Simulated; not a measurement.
# AlN with one N vacancy: a line through an energy map, part 2 of 2

How does the energy of AlN with one N vacancy (11 atoms in the cell, cell charge +3) vary with shift of N10 across the path, along a normal, at path of N10 from its site (0) to the vacancy (1), 2.836 Å = −0.125?

DFT PBE, scalar-relativistic, plane waves, PAW. Earlier steps stand in the parts before.

### Step 8. Point (−0.125, 0.350 Å)

The input, input.yaml:

```yaml
crystal:
  lattice:
    - [1.6567491603, 2.8695737211, -4.1874629538]
    - [1.6567491603, -2.8695737211, -4.1874629538]
    - [-3.3134983206, 0.0, -4.1874629538]
  atoms:
    - { symbol: Al, position: [0.75, 0.0833333333, 0.4166666667] }
    - { symbol: Al, position: [0.4166666667, 0.75, 0.0833333333] }
    - { symbol: Al, position: [0.0833333333, 0.4166666667, 0.75] }
    - { symbol: Al, position: [0.9166666667, 0.5833333333, 0.25] }
    - { symbol: Al, position: [0.5833333333, 0.25, 0.9166666667] }
    - { symbol: Al, position: [0.25, 0.9166666667, 0.5833333333] }
    - { symbol: "N", position: [0.5833333333, 0.9166666667, 0.25] }
    - { symbol: "N", position: [0.25, 0.5833333333, 0.9166666667] }
    - { symbol: "N", position: [0.75, 0.4166666667, 0.0833333333] }
    - { symbol: "N", position: [0.3803949875, 0.0437068208, 0.7070186541] }
    - { symbol: "N", position: [0.0833333333, 0.75, 0.4166666667] }
total_charge: 3
basis:
  ecutwfc: 420
kpoints:
  mp_grid: { grid: [6, 6, 6] }
hamiltonian:
  xc: pbe
  pseudopotentials: { kind: paw, paw: { folder: soft_1 } }
scf:
  occupations: { method: gaussian, width: 0.05 }
output:
  forces: true
  stress: true
  eigenvalues: true
  write_density: true
  write_potential: true
  elf: true
  volumetric_format: npy
```

Run with:

```bash
$ dft run input.yaml --threads 4 --pin off --max-ram 8192MiB --backend cpu --events-out ev --progress --plain --runs-dir out
```

Log, cut to the lines that bear on the results:

```text
Warning: RAYON_NUM_THREADS=4 ignored (pool sized by the plan → 4); use --threads N
[...]
Pseudopotentials: kind: paw
Pseudopotential: Al, paw, valence charge 3, recommended cutoff 420 eV (normal), <dir>
Pseudopotential: N, paw, valence charge 5, recommended cutoff 420 eV (normal), <dir>
Functional definition: PBE
[...]
Crystal: 11 atoms, lattice volume = 119.447 Å³
Basis set: ecut = 420 eV, 2323 PW (Γ), exchange–correlation on 72×72×72 points (8 copies of the dense FFT grid, shifted against one another)
Bands: 31, of which v1, the nominal top of the filled ones, is band 20 counted from 1 (19 counted from 0)
Symmetry: 1 space group operations
Space group: P1 (ITA 1), of the structure as read, at distance tolerance 4.9e-5 Å
k-points: 112 of 216 (time reversal used)
[...]
SCF iter   1: F=—  HF=-5202.626486 eV  |F-HF|=—  |Δ(HF+E_count)|=         —  Δρ=2.22e-1  dr2=8.23e1  ethr=3.10e-3  ⟨swp⟩=6.5  Hψ=17102  notcnv=0  defer=109
[...]
SCF converged after 10 iterations
Free energy (F): -5179.091480 eV
[...]
E sigma→0 (E₀):  -5179.089753 eV
Entropy (-TS):   -0.003456 eV (-0.314 meV/atom)
Fermi energy:    7.406733 eV
[...]
--- Forces (eV/Å), atoms counted from 1 ---
  atom   1  Al     0.01228150    -0.08381842     3.01127199
  atom   2  Al     0.15851791    -0.27389572     0.34960196
  atom   3  Al     0.00532759     0.47696241    -2.31011024
  atom   4  Al     1.89666220    -1.16439471    -0.05262241
  atom   5  Al    -1.86015479    -1.06785041    -0.90799691
  atom   6  Al    -0.17882652     2.16784613     8.05153344
  atom   7  N      1.59213655     0.26884605     1.57916315
  atom   8  N     -0.84996090     1.22947761     1.16727406
[...]
--- Stress (GPa, compression-positive) ---
       25.424295       0.878352      -1.611803
        0.878363      22.286915      -0.082631
       -1.611803      -0.082647      37.832020
  P = ⅓ Tr σ = 28.5144 GPa (285.144 kbar)
--- Band table (eV; the first three rows and the last of 112) ---
[...]
```

It took 18 s on 4 threads of Arm Neoverse V1, shared host; peak memory 0.6 GiB.

### Step 9. Variant: xc r2scan

input.yaml: that of step 8 with these lines changed.

```diff
@@ -23,3 +23,3 @@
 hamiltonian:
-  xc: pbe
+  xc: r2scan
   pseudopotentials: { kind: paw, paw: { folder: soft_1 } }
@@ -29,7 +29,3 @@
   forces: true
+  eigenvalues: true
   stress: true
-  eigenvalues: true
-  write_density: true
-  write_potential: true
-  elf: true
-  volumetric_format: npy
```

Run with:

```bash
$ dft run input.yaml --threads 4 --pin off --max-ram 8192MiB --backend cpu --events-out ev --progress --plain --runs-dir out
```

Log, cut to the lines that bear on the results:

```text
Warning: basis.ecutwfc = 420 eV is below the records' recommended 500 eV, and the density's cutoff is lower with it unless basis.ecutrho_ratio is high enough to keep the records' density cutoff: compare with a run at a higher cutoff
Warning: RAYON_NUM_THREADS=4 ignored (pool sized by the plan → 4); use --threads N
[...]
[... 1 set-up line as earlier in the session ...]
Pseudopotential: Al, paw, valence charge 3, recommended cutoff 500 eV (meta_gga), <dir>
Pseudopotential: N, paw, valence charge 5, recommended cutoff 500 eV (meta_gga), <dir>
Functional definition: r2SCAN
[...]
Crystal: 11 atoms, lattice volume = 119.447 Å³
Basis set: ecut = 420 eV, 2323 PW (Γ), exchange–correlation on 144×144×144 points (64 copies of the dense FFT grid, shifted against one another)
Bands: 31, of which v1, the nominal top of the filled ones, is band 20 counted from 1 (19 counted from 0)
[... 2 set-up lines as earlier in the session ...]
k-points: 112 of 216 (time reversal used)
[...]
SCF iter  11: F=-5202.637166 eV  HF=-5202.637166 eV  |F-HF|=1.09e-8  |Δ(HF+E_count)|=   5.60e-7  Δρ=7.59e-6  dr2=9.39e-8  dr2_τ=3.32e-9  ethr=2.50e-10  ⟨swp⟩=11.1  Hψ=21242  notcnv=0
[...]
SCF converged after 11 iterations
Free energy (F): -5202.637166 eV
[...]
E sigma→0 (E₀):  -5202.635650 eV
Entropy (-TS):   -0.003031 eV (-0.276 meV/atom)
Fermi energy:    7.261861 eV
[...]
--- Forces (eV/Å), atoms counted from 1 ---
  atom   1  Al     0.05460381    -0.06077246     3.47298240
  atom   2  Al     0.13051225    -0.26697209     0.41442449
  atom   3  Al     0.00745817     0.46727225    -2.58726069
  atom   4  Al     2.25759469    -1.38145612    -0.06085997
  atom   5  Al    -2.23483754    -1.27489133    -1.06357749
  atom   6  Al    -0.17927406     2.58763782     7.97567035
  atom   7  N      1.70444175     0.28672682     1.71475885
  atom   8  N     -0.88816164     1.32092265     1.23506008
[...]
--- Stress (GPa, compression-positive) ---
       21.482922       0.942212      -1.717138
        0.942218      18.134415      -0.077133
       -1.717129      -0.077199      33.129253
  P = ⅓ Tr σ = 24.2489 GPa (242.489 kbar)
--- Band table (eV; the first three rows and the last of 112) ---
[...]
```

Wall time 28 s (4 threads of Arm Neoverse V1, shared host); peak memory 0.71 GiB.

```tsv
run	ending	energy change	pressure (GPa)	gap (eV)	force (eV/Å)	cycles	time
step 8	converged	-	28.5	0.00	11.13	10	18 s
variant	converged	not comparable	24.2	0.00	11.36	11	28 s
```

Total energies don't compare across a change of functional; the pressure goes from 28.5 to 24.2 GPa and the largest force goes from 11.13 to 11.36 eV/Å. The cutoff is under what these potentials recommend, as the log warns, so basis error is mixed in.

### Step 10. Grid point (−0.125, 0.525 Å)

input.yaml: that of step 8 with these lines changed.

```diff
@@ -15,3 +15,3 @@
     - { symbol: "N", position: [0.75, 0.4166666667, 0.0833333333] }
-    - { symbol: "N", position: [0.3803949875, 0.0437068208, 0.7070186541] }
+    - { symbol: "N", position: [0.3935091479, 0.0343102312, 0.6751113145] }
     - { symbol: "N", position: [0.0833333333, 0.75, 0.4166666667] }
```

Run with:

```bash
$ dft run input.yaml --threads 4 --pin off --max-ram 8192MiB --backend cpu --events-out ev --progress --plain --runs-dir out
```

Log, cut to the lines that bear on the results:

```text
[...]
SCF converged after 10 iterations
Free energy (F): -5177.209011 eV
[...]
E sigma→0 (E₀):  -5177.207438 eV
Entropy (-TS):   -0.003146 eV (-0.286 meV/atom)
Fermi energy:    7.458026 eV
[...]
--- Forces (eV/Å), atoms counted from 1 ---
  atom   1  Al     0.67265594     0.28993586     2.46722911
  atom   2  Al     0.27885785    -0.17276729     0.69870211
  atom   3  Al     0.24032032     0.55096092    -2.06333290
  atom   4  Al     1.77299119    -0.94934399    -0.07750736
  atom   5  Al    -1.62330191    -1.04437445    -1.33762621
  atom   6  Al    -1.66336725     1.29791689    15.21241110
  atom   7  N      2.11433515     0.40097297     2.07253674
  atom   8  N     -0.98165002     1.37625426     1.33685416
[...]
--- Stress (GPa, compression-positive) ---
       27.020159       1.712990      -5.888645
        1.713003      22.071223      -2.883703
       -5.888643      -2.883714      51.079990
  P = ⅓ Tr σ = 33.3905 GPa (333.905 kbar)
--- Band table (eV; the first three rows and the last of 112) ---
[...]
```

It took 17 s on 4 threads of Arm Neoverse V1, shared host; peak memory 0.6 GiB.

### Step 11. Grid point (−0.125, 0.700 Å)

input.yaml: that of step 10 with these lines changed.

```diff
@@ -15,3 +15,3 @@
     - { symbol: "N", position: [0.75, 0.4166666667, 0.0833333333] }
-    - { symbol: "N", position: [0.3935091479, 0.0343102312, 0.6751113145] }
+    - { symbol: "N", position: [0.4066233083, 0.0249136416, 0.6432039748] }
     - { symbol: "N", position: [0.0833333333, 0.75, 0.4166666667] }
```

Run with:

```bash
$ dft run input.yaml --threads 4 --pin off --max-ram 8192MiB --backend cpu --events-out ev --progress --plain --runs-dir out
```

Log, cut to the lines that bear on the results:

```text
[...]
SCF converged after 11 iterations
Free energy (F): -5174.460314 eV
[...]
E sigma→0 (E₀):  -5174.459557 eV
Entropy (-TS):   -0.001513 eV (-0.138 meV/atom)
Fermi energy:    7.549108 eV
[...]
--- Forces (eV/Å), atoms counted from 1 ---
  atom   1  Al     1.54162143     0.81003923     1.38032395
  atom   2  Al     0.01715114     0.15347310     1.08020514
  atom   3  Al     0.45138938     0.19743768    -1.92479693
  atom   4  Al     1.59688103    -0.58522691    -0.08240541
  atom   5  Al    -1.20645746    -1.06513510    -1.79534099
  atom   6  Al    -5.24898901    -0.75575141    25.32139557
  atom   7  N      2.30160772     0.37530080     2.29360110
  atom   8  N     -1.09076276     1.42167605     1.38866811
[...]
--- Stress (GPa, compression-positive) ---
       29.919679       2.491975     -14.053542
        2.491989      23.155392      -8.256960
      -14.053540      -8.256968      67.396827
  P = ⅓ Tr σ = 40.1573 GPa (401.573 kbar)
--- Band table (eV; the first three rows and the last of 112) ---
[...]
```

Wall time 20 s (4 threads of Arm Neoverse V1, shared host); peak memory 0.6 GiB.

### Step 12. What came out

The summary covers parts 1 to 2.

```
shift of N10 across the path, along a normal (Å)  step  energy (eV)  slope (eV per Å)  largest force on an atom (eV/Å)
                                          −0.700     3          2.6              −4.8                              5.4
                                          −0.525     4          1.8              −4.8                              5.6
                                          −0.350     5          1.0              −4.3                              5.3
                                          −0.175     6         0.31              −2.9                              4.4
                                           0.000     7          0.0              −0.4                              3.7
                                           0.175     –         0.24               3.3                              5.9
                                           0.350     8          1.2               8.1                             11.1
                                           0.525    10          3.1              13.4                             18.5
                                           0.700    11          5.9              17.8                             27.8
```

Energies count from the lowest point of the line. Rows without a step come from runs not printed here or follow by symmetry. Slopes come from the forces (and the stress, where the cell changes), not from differences of energies.

```tsv
run	outcome
step 9, run with xc r2scan (against step 8)	converged; the pressure goes from 28.5 to 24.2 GPa; the largest force goes from 11.13 to 11.36 eV/Å
```

**Reading.** The lowest point of the line is at 0.000 Å. Energies and slopes round the minimum, fitted together, put the minimum at 0.0228 Å, with a curvature of about 19 eV per Å². The well is lopsided: two grid steps out, the energy rises by 1.0 eV towards smaller values and 1.2 eV towards larger ones. The highest point computed, at 0.700 Å, lies 5.9 eV above the lowest. This is one cut through a surface in two coordinates; the map's lowest point lies off it. The cell is charged and small, and no correction for images or background is made. The gap on the mesh closes on part of the grid. Spin polarisation is off in the runs that give these values; a magnetic solution could lie lower. Where forces pass 15 eV/Å atoms stand far too close, the PAW spheres overlap strongly and those numbers are rough.

The gaps are Kohn-Sham values of a semilocal functional, not quasiparticle or optical gaps. Such gaps usually fall short of the measured ones.
